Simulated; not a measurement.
**CrCl (quartet): from Hartree-Fock to the top rungs, def2-SVP**

How much of the correlation energy of CrCl (quartet) does each wave-function method recover here?

The runs use an electronic-structure code, Gaussian basis; def2-SVP, core rule «outside noble gas», up to 14 orbitals frozen.

The runs, in order: UHF; CCSD(T) on ROHF; CCSD(T) on UHF; CISD; CCSDT(Q) on ROHF.

23 further runs of the same task are left out: 9 for a known fault of the program, 6 that didn't finish, 8 set aside as unsound or not needed.

## 1. What is computed

The geometry is a PBE0/def2-TZVP stationary point (not a proven minimum) of the parent state, kept for this charge and spin.

2 atoms, charge 0, spin multiplicity 4.

Atoms are counted from 1 here; the program's logs count them from 0.

Bond lengths: Cr1–Cl2 2.202 Å.

In the tables R marks a restricted open-shell determinant and U an unrestricted one; energies count from the table's Hartree-Fock row.

## 2. UHF

File in.yaml:

```yaml
crystal:
  periodic: [false, false, false]
  atoms:
    - {symbol: Cr, position_ang: [0.000000, 0.000000, 0.000000]}
    - {symbol: Cl, position_ang: [0.000000, 0.000000, 2.201800]}
basis:
  gaussian: {orbitals: def2-SVP}
magnetization: {spin_polarized: true, initial_magnetization: 3}
hamiltonian: {xc: hf}
output: {orbitals: {seedname: orbitals}}
```

On the command line:

```console
dft run in.yaml --threads 1 --pin off --events-out ev --progress --plain --max-ram 2393MiB
```

The program printed:

```text
Functional definition: HF
  name "HF"
  cite "Fock, Z. Phys. 61, 126 (1930) doi:10.1007/BF01340294"
  parent pbe
  exchange = exact_x
  correlation = 0
517 factors; integrals over basis functions are off by at most 5.1e-4 eV
mean field evaluation 1: about -40882.7009 eV, gradient 1.5e1 eV
mean field evaluation 2: about -40882.7814 eV, gradient 1.5e1 eV
mean field evaluation 4: about -40885.1631 eV, gradient 4.3e0 eV
mean field evaluation 8: about -40886.7078 eV, gradient 1.1e0 eV
mean field evaluation 16: about -40886.7719 eV, gradient 1.1e-4 eV
mean field evaluation 32: about -40887.0433 eV, gradient 5.2e-4 eV
mean field evaluation 64: about -40886.9145 eV, gradient 3.0e-1 eV
mean field evaluation 96: about -40886.4400 eV, gradient 3.0e-1 eV
mean field evaluation 128: about -40886.7701 eV, gradient 1.9e-1 eV
mean field evaluation 160: about -40882.8656 eV, gradient 1.4e1 eV
mean field evaluation 192: about -40884.9238 eV, gradient 5.7e0 eV
mean field evaluation 224: about -40884.1123 eV, gradient 1.2e0 eV
mean field evaluation 256: about -40886.4952 eV, gradient 1.0e0 eV
mean field evaluation 288: about -40886.7719 eV, gradient 8.2e-5 eV
mean field evaluation 320: about -40876.2931 eV, gradient 9.4e0 eV
mean field -40887.04329310 eV, -1502.5711267880 hartree, gradient 7.0e-6 eV, S^2 4.756696; 8 other end points of the search recorded, 0 dependent functions left out
reference -40887.04329310 eV, -1502.5711267880 hartree; 22, 19 occupied and 27, 30 virtual orbitals, 517 factors
Total energy: -40887.04329310 eV, -1502.5711267880 hartree
```

Wall time 4.4 s (1 thread of Arm Neoverse V2, shared host).

From the report: ⟨S²⟩ of the determinant 4.757 (pure quartet: 3.75). The determinant is far from a pure spin state, so its energy mixes those of several spin states (harmless only where they are near-degenerate, as at dissociation).

## 3. CCSD(T) on ROHF

File in.yaml:

```yaml
crystal:
  periodic: [false, false, false]
  atoms:
    - {symbol: Cr, position_ang: [0.000000, 0.000000, 0.000000]}
    - {symbol: Cl, position_ang: [0.000000, 0.000000, 2.201800]}
basis:
  gaussian: {orbitals: def2-SVP}
magnetization: {spin_polarized: false, initial_magnetization: 3}
correlation: {method: ccsd_t, electrons: outside_noble_gas}
```

Same command.

The program printed:

```text
Functional definition: HF
  name "HF"
  cite "Fock, Z. Phys. 61, 126 (1930) doi:10.1007/BF01340294"
  parent pbe
  exchange = exact_x
  correlation = 0
517 factors; integrals over basis functions are off by at most 5.1e-4 eV
mean field evaluation 1: about -40882.2472 eV, gradient 1.9e1 eV
mean field evaluation 2: about -40882.3243 eV, gradient 1.9e1 eV
mean field evaluation 4: about -40884.4187 eV, gradient 3.0e0 eV
mean field evaluation 8: about -40884.5538 eV, gradient 1.1e0 eV
mean field evaluation 16: about -40884.6460 eV, gradient 6.0e-2 eV
mean field evaluation 32: about -40884.0265 eV, gradient 3.0e-1 eV
mean field evaluation 64: about -40884.5727 eV, gradient 9.3e-3 eV
mean field evaluation 96: about -40884.6124 eV, gradient 6.3e-1 eV
mean field evaluation 128: about -40880.0957 eV, gradient 2.7e1 eV
mean field evaluation 160: about -40884.1954 eV, gradient 8.5e-2 eV
mean field evaluation 192: about -40884.3031 eV, gradient 7.1e-1 eV
mean field evaluation 224: about -40884.5700 eV, gradient 2.5e-4 eV
mean field evaluation 256: about -40884.3265 eV, gradient 1.8e0 eV
mean field evaluation 288: about -40882.0105 eV, gradient 1.8e1 eV
mean field evaluation 320: about -40884.5204 eV, gradient 4.4e-1 eV
mean field evaluation 352: about -40884.3117 eV, gradient 1.2e0 eV
mean field evaluation 384: about -40884.5692 eV, gradient 2.9e-2 eV
mean field evaluation 416: about -40884.3316 eV, gradient 8.8e-1 eV
mean field evaluation 448: about -40882.3047 eV, gradient 1.9e1 eV
mean field evaluation 480: about -40883.8471 eV, gradient 2.0e0 eV
mean field evaluation 512: about -40884.2320 eV, gradient 2.5e0 eV
mean field evaluation 544: about -40884.5727 eV, gradient 1.7e-2 eV
mean field evaluation 576: about -40884.0193 eV, gradient 5.2e-1 eV
mean field evaluation 608: about -40881.1933 eV, gradient 1.2e1 eV
mean field evaluation 640: about -40884.1965 eV, gradient 6.0e-2 eV
mean field evaluation 672: about -40884.1965 eV, gradient 5.9e-2 eV
mean field evaluation 704: about -40884.1945 eV, gradient 1.0e-1 eV
mean field evaluation 736: about -40883.7808 eV, gradient 7.7e-1 eV
mean field evaluation 768: about -40883.7807 eV, gradient 8.3e-1 eV
mean field evaluation 800: about -40883.7930 eV, gradient 8.3e-1 eV
mean field evaluation 832: about -40883.7835 eV, gradient 9.3e-2 eV
mean field evaluation 864: about -40884.6460 eV, gradient 3.3e-3 eV
mean field evaluation 896: about -40884.2525 eV, gradient 8.2e-1 eV
mean field evaluation 928: about -40884.3487 eV, gradient 8.1e-2 eV
mean field evaluation 960: about -40884.3172 eV, gradient 5.1e-2 eV
mean field evaluation 992: about -40883.7139 eV, gradient 1.0e0 eV
mean field evaluation 1024: about -40883.9727 eV, gradient 1.9e0 eV
mean field evaluation 1056: about -40882.9962 eV, gradient 3.0e-4 eV
mean field evaluation 1088: about -40884.3211 eV, gradient 6.0e-1 eV
mean field evaluation 1120: about -40884.2997 eV, gradient 1.8e-1 eV
mean field evaluation 1152: about -40884.2540 eV, gradient 9.0e-1 eV
mean field evaluation 1184: about -40884.2764 eV, gradient 6.0e-1 eV
mean field evaluation 1216: about -40884.3143 eV, gradient 2.7e-1 eV
mean field evaluation 1248: about -40884.3143 eV, gradient 2.7e-1 eV
mean field evaluation 1280: about -40884.1861 eV, gradient 1.2e-4 eV
mean field evaluation 1312: about -40883.7699 eV, gradient 1.1e0 eV
mean field evaluation 1344: about -40883.5794 eV, gradient 3.1e0 eV
mean field evaluation 1376: about -40882.3047 eV, gradient 1.9e1 eV
mean field evaluation 1408: about -40884.2953 eV, gradient 1.7e-1 eV
mean field evaluation 1440: about -40884.3134 eV, gradient 2.6e-1 eV
mean field evaluation 1472: about -40884.3139 eV, gradient 2.6e-1 eV
mean field evaluation 1504: about -40884.2827 eV, gradient 5.3e-1 eV
mean field evaluation 1536: about -40884.2994 eV, gradient 1.8e-1 eV
mean field evaluation 1568: about -40884.2997 eV, gradient 1.8e-1 eV
mean field evaluation 1600: about -40884.2909 eV, gradient 7.7e-3 eV
mean field evaluation 1632: about -40884.0942 eV, gradient 1.3e0 eV
mean field evaluation 1664: about -40884.2606 eV, gradient 2.4e-1 eV
mean field evaluation 1696: about -40884.0186 eV, gradient 3.2e0 eV
mean field evaluation 1728: about -40883.8262 eV, gradient 1.5e0 eV
mean field evaluation 1760: about -40884.5851 eV, gradient 9.8e-1 eV
mean field evaluation 1792: about -40884.1894 eV, gradient 1.9e-1 eV
mean field evaluation 1824: about -40884.2485 eV, gradient 2.4e0 eV
mean field evaluation 1856: about -40884.3492 eV, gradient 1.2e-2 eV
mean field evaluation 1888: about -40884.2484 eV, gradient 2.4e0 eV
mean field evaluation 1920: about -40883.7294 eV, gradient 3.2e-2 eV
mean field evaluation 1952: about -40883.6347 eV, gradient 4.1e0 eV
mean field evaluation 1984: about -40883.6685 eV, gradient 6.0e-4 eV
mean field evaluation 2016: about -40880.1835 eV, gradient 1.9e1 eV
mean field evaluation 2048: about -40883.0242 eV, gradient 4.7e0 eV
mean field evaluation 2080: about -40883.3461 eV, gradient 1.4e0 eV
mean field evaluation 2112: about -40873.5286 eV, gradient 3.3e1 eV
mean field evaluation 2144: about -40884.2352 eV, gradient 1.3e0 eV
mean field evaluation 2176: about -40884.1912 eV, gradient 4.7e-2 eV
mean field evaluation 2208: about -40884.1574 eV, gradient 1.7e0 eV
mean field evaluation 2240: about -40879.7276 eV, gradient 1.8e1 eV
mean field evaluation 2272: about -40884.6460 eV, gradient 1.2e-2 eV
mean field evaluation 2304: about -40884.3492 eV, gradient 2.5e-3 eV
mean field evaluation 2336: about -40884.1958 eV, gradient 3.3e-2 eV
mean field evaluation 2368: about -40884.1967 eV, gradient 6.4e-2 eV
mean field evaluation 2400: about -40884.2012 eV, gradient 2.2e-1 eV
mean field evaluation 2432: about -40883.7296 eV, gradient 1.7e-1 eV
mean field evaluation 2464: about -40883.8452 eV, gradient 4.4e0 eV
mean field evaluation 2496: about -40884.3081 eV, gradient 2.6e-1 eV
mean field evaluation 2528: about -40882.9960 eV, gradient 1.2e-1 eV
mean field evaluation 2560: about -40884.1914 eV, gradient 1.4e-2 eV
mean field evaluation 2592: about -40884.5675 eV, gradient 6.7e-3 eV
mean field evaluation 2624: about -40882.5404 eV, gradient 3.9e0 eV
mean field evaluation 2656: about -40879.8451 eV, gradient 2.0e1 eV
mean field evaluation 2688: about -40881.0033 eV, gradient 1.8e1 eV
mean field evaluation 2720: about -40880.7311 eV, gradient 1.5e1 eV
mean field evaluation 2752: about -40884.3172 eV, gradient 2.5e-4 eV
mean field -40884.64603434 eV, -1502.4830291537 hartree, gradient 3.0e-6 eV, S^2 3.750000; 38 other end points of the search recorded, 0 dependent functions left out
mean field evaluation 2784: about -40886.7078 eV, gradient 1.1e0 eV
mean field evaluation 2816: about -40886.7078 eV, gradient 1.1e0 eV
mean field evaluation 2848: about -40886.5852 eV, gradient 1.0e0 eV
mean field evaluation 2880: about -40887.0182 eV, gradient 2.8e0 eV
mean field evaluation 2912: about -40886.7719 eV, gradient 1.1e-3 eV
mean field evaluation 2944: about -40887.0349 eV, gradient 1.9e0 eV
mean field evaluation 2976: about -40885.3400 eV, gradient 9.4e-1 eV
mean field evaluation 3008: about -40885.3857 eV, gradient 3.5e-1 eV
mean field evaluation 3040: about -40887.0681 eV, gradient 6.0e0 eV
determinant -40884.64603434 eV, -1502.4830291537 hartree, with singles and doubles -40891.85694047 eV, -1502.7480250662 hartree
determinant -40884.57274016 eV, -1502.4803356420 hartree, with singles and doubles -40890.61655425 eV, -1502.7024417132 hartree
determinant -40884.56753206 eV, -1502.4801442482 hartree, with singles and doubles -40890.61230247 eV, -1502.7022854631 hartree
determinant -40884.34918382 eV, -1502.4721200981 hartree, with singles and doubles -40890.13292820 eV, -1502.6846687837 hartree
determinant -40884.31798386 eV, -1502.4709735206 hartree, with singles and doubles -40890.66414062 eV, -1502.7041904800 hartree
determinant -40884.31722955 eV, -1502.4709458005 hartree, with singles and doubles -40891.68331391 eV, -1502.7416444077 hartree
determinant -40884.29086116 eV, -1502.4699767799 hartree, with singles and doubles -40890.40763637 eV, -1502.6947641228 hartree
determinant -40884.27085285 eV, -1502.4692414880 hartree, with singles and doubles -40890.27175928 eV, -1502.6897707320 hartree
determinant -40884.26860672 eV, -1502.4691589444 hartree, with singles and doubles -40890.50351416 eV, -1502.6982875666 hartree
determinant -40884.19137949 eV, -1502.4663208960 hartree, with singles and doubles -40889.98855990 eV, -1502.6793633467 hartree
determinant -40884.18605416 eV, -1502.4661251937 hartree, with singles and doubles -40890.65891061 eV, -1502.7039982808 hartree
determinant -40884.06107853 eV, -1502.4615324242 hartree, with singles and doubles -40889.95831609 eV, -1502.6782519071 hartree
determinant -40883.78353469 eV, -1502.4513328759 hartree, with singles and doubles -40890.34845116 eV, -1502.6925891065 hartree
determinant -40883.72941269 eV, -1502.4493439293 hartree, with singles and doubles -40890.15957755 eV, -1502.6856481294 hartree
determinant -40883.71662274 eV, -1502.4488739073 hartree, with singles and doubles -40890.26315711 eV, -1502.6894546078 hartree
determinant -40883.66846208 eV, -1502.4471040356 hartree, with singles and doubles -40889.72905841 eV, -1502.6698268428 hartree
determinant -40883.64800479 eV, -1502.4463522440 hartree, with singles and doubles -40890.19196235 eV, -1502.6868382490 hartree
determinant -40882.99615909 eV, -1502.4223973566 hartree, with singles and doubles -40889.09056286 eV, -1502.6463625639 hartree
determinant -40884.64603434 eV, -1502.4830291537 hartree, with singles and doubles -40892.31458691 eV, -1502.7648432625 hartree
determinant -40884.31722955 eV, -1502.4709458005 hartree, with singles and doubles -40891.96797806 eV, -1502.7521056224 hartree
mean field evaluation 3072: about -40883.7166 eV, gradient 1.0e-4 eV
determinant -40883.71662274 eV, -1502.4488739073 hartree, with singles and doubles -40890.26315020 eV, -1502.6894543539 hartree
determinant -40883.71662274 eV, -1502.4488739073 hartree, with singles and doubles -40890.54353353 eV, -1502.6997582514 hartree
unrestricted determinant -40887.04329310 eV, -1502.5711267880 hartree, S^2 4.7567
14 core orbitals not correlated: weight in the atoms' cores, before any rotation towards them, 0.999 or more for the frozen orbitals, at most 0.000 for the correlated occupied ones
reference -40884.64603434 eV, -1502.4830291537 hartree; 8, 5 occupied and 27, 30 virtual orbitals, 517 factors
second order -6.00593044 eV of doubles, -0.03987383 eV of singles
cycle   1  -7.66855367 eV  change   -1.1e-6 eV  update   2.5e-6
cycle   2  -7.66855381 eV  change   -1.4e-7 eV  update   2.2e-6
cycle   3  -7.66855563 eV  change   -1.8e-6 eV  update   1.8e-6
cycle   4  -7.66855553 eV  change    9.3e-8 eV  update   8.4e-7
perturbative correction -1.08130303 eV, -0.0397371533 hartree
WARN: the results are in doubt because among natural orbitals the method converges to other amplitudes
Total energy: -40893.39589290 eV, -1502.8045805250 hartree
In doubt: among natural orbitals the method converges to other amplitudes
```

Wall time 53 s (1 thread of Arm Neoverse V2, shared host).

From the report: correlation -8.7499 eV; T1 0.338; largest double amplitude 0.37. The program marks this result as in doubt; its last lines say why.

## 4. CCSD(T) on UHF

in.yaml, as its differences from that of step 3:

```diff
@@ -7,3 +7,3 @@
   gaussian: {orbitals: def2-SVP}
-magnetization: {spin_polarized: false, initial_magnetization: 3}
+magnetization: {spin_polarized: true, initial_magnetization: 3}
 correlation: {method: ccsd_t, electrons: outside_noble_gas}
```

The command is unchanged.

The program printed:

```text
Functional definition: HF
  name "HF"
  cite "Fock, Z. Phys. 61, 126 (1930) doi:10.1007/BF01340294"
  parent pbe
  exchange = exact_x
  correlation = 0
517 factors; integrals over basis functions are off by at most 5.1e-4 eV
mean field evaluation 1: about -40882.7009 eV, gradient 1.5e1 eV
mean field evaluation 2: about -40882.7814 eV, gradient 1.5e1 eV
mean field evaluation 4: about -40885.1631 eV, gradient 4.3e0 eV
mean field evaluation 8: about -40886.7078 eV, gradient 1.1e0 eV
mean field evaluation 16: about -40886.7719 eV, gradient 1.1e-4 eV
mean field evaluation 32: about -40887.0433 eV, gradient 2.8e-4 eV
mean field evaluation 64: about -40886.7719 eV, gradient 7.1e-4 eV
mean field evaluation 96: about -40881.9986 eV, gradient 1.8e1 eV
mean field evaluation 128: about -40887.0330 eV, gradient 3.6e-1 eV
mean field evaluation 160: about -40886.9377 eV, gradient 3.6e-1 eV
mean field evaluation 192: about -40886.4419 eV, gradient 1.9e-4 eV
mean field evaluation 224: about -40885.3394 eV, gradient 9.4e-1 eV
mean field evaluation 256: about -40885.3780 eV, gradient 3.3e-1 eV
mean field evaluation 288: about -40880.7660 eV, gradient 2.4e1 eV
mean field evaluation 320: about -40879.1937 eV, gradient 1.8e1 eV
mean field evaluation 352: about -40883.9126 eV, gradient 2.1e0 eV
mean field evaluation 384: about -40884.2324 eV, gradient 6.8e-1 eV
mean field evaluation 416: about -40883.9293 eV, gradient 9.2e-1 eV
mean field evaluation 448: about -40886.4419 eV, gradient 3.6e-4 eV
mean field evaluation 480: about -40885.6881 eV, gradient 2.1e-3 eV
mean field evaluation 512: about -40885.6286 eV, gradient 2.8e-1 eV
mean field evaluation 544: about -40885.6055 eV, gradient 2.1e-1 eV
mean field evaluation 576: about -40884.6828 eV, gradient 7.4e-2 eV
mean field evaluation 608: about -40885.5448 eV, gradient 2.4e-1 eV
mean field evaluation 640: about -40882.7486 eV, gradient 1.7e1 eV
mean field evaluation 672: about -40880.9624 eV, gradient 2.1e1 eV
mean field evaluation 704: about -40886.4419 eV, gradient 1.6e-6 eV
mean field -40887.04329310 eV, -1502.5711267880 hartree, gradient 3.6e-6 eV, S^2 4.756696; 19 other end points of the search recorded, 0 dependent functions left out
determinant -40887.04329310 eV, -1502.5711267880 hartree, with singles and doubles -40892.61134045 eV, -1502.7757487541 hartree
determinant -40886.77188239 eV, -1502.5611526283 hartree, with singles and doubles -40892.32451337 eV, -1502.7652080532 hartree
determinant -40886.44194072 eV, -1502.5490274957 hartree, with singles and doubles -40891.97541786 eV, -1502.7523790297 hartree
determinant -40885.68807738 eV, -1502.5213235291 hartree, with singles and doubles -40891.85149981 eV, -1502.7478251256 hartree
determinant -40885.11217518 eV, -1502.5001595134 hartree, with singles and doubles -40891.16792885 eV, -1502.7227043563 hartree
determinant -40884.68367895 eV, -1502.4844125674 hartree, with singles and doubles -40890.69271251 eV, -1502.7052404776 hartree
determinant -40884.41108590 eV, -1502.4743949576 hartree, with singles and doubles -40890.69901565 eV, -1502.7054721139 hartree
determinant -40887.04329310 eV, -1502.5711267880 hartree, with singles and doubles -40892.98082231 eV, -1502.7893269618 hartree
determinant -40886.77188239 eV, -1502.5611526283 hartree, with singles and doubles -40892.39778636 eV, -1502.7679007861 hartree
determinant -40886.44194072 eV, -1502.5490274957 hartree, with singles and doubles -40892.02413406 eV, -1502.7541693171 hartree
determinant -40885.68807738 eV, -1502.5213235291 hartree, with singles and doubles -40892.94763745 eV, -1502.7881074410 hartree
determinant -40885.11217518 eV, -1502.5001595134 hartree, with singles and doubles -40891.64868357 eV, -1502.7403717662 hartree
determinant -40884.68367895 eV, -1502.4844125674 hartree, with singles and doubles -40890.81170009 eV, -1502.7096131908 hartree
determinant -40884.41108590 eV, -1502.4743949576 hartree, with singles and doubles -40890.76971876 eV, -1502.7080704052 hartree
14 core orbitals not correlated: weight in the atoms' cores, before any rotation towards them, 0.999 or more for the frozen orbitals, at most 0.000 for the correlated occupied ones
reference -40887.04329310 eV, -1502.5711267880 hartree; 8, 5 occupied and 27, 30 virtual orbitals, 517 factors
second order -4.88707736 eV of doubles, -0.00000000 eV of singles
cycle   1  -5.93753017 eV  change   -9.6e-7 eV  update   4.1e-6
cycle   2  -5.93753049 eV  change   -3.2e-7 eV  update   3.8e-6
cycle   3  -5.93752938 eV  change    1.1e-6 eV  update   3.4e-6
cycle   4  -5.93752346 eV  change    5.9e-6 eV  update   2.8e-6
cycle   5  -5.93751786 eV  change    5.6e-6 eV  update   2.3e-6
cycle   6  -5.93751144 eV  change    6.4e-6 eV  update   1.9e-6
cycle   7  -5.93750549 eV  change    6.0e-6 eV  update   1.5e-6
cycle   8  -5.93750087 eV  change    4.6e-6 eV  update   1.0e-6
cycle   9  -5.93749802 eV  change    2.9e-6 eV  update   6.5e-7
perturbative correction -0.72709581 eV, -0.0267202781 hartree
WARN: the results are in doubt because among natural orbitals the method converges to other amplitudes
Total energy: -40893.70788692 eV, -1502.8160460937 hartree
In doubt: among natural orbitals the method converges to other amplitudes
```

It took 33 s on 1 thread of Arm Neoverse V2, shared host.

From the report: ⟨S²⟩ of the determinant 4.757 (pure quartet: 3.75); correlation -6.6646 eV; T1 0.095; largest double amplitude 0.37. The determinant is far from a pure spin state, so its energy mixes those of several spin states (harmless only where they are near-degenerate, as at dissociation). Mind the lines of doubt at the end of the log.

(Continued in part 2 of 2.)
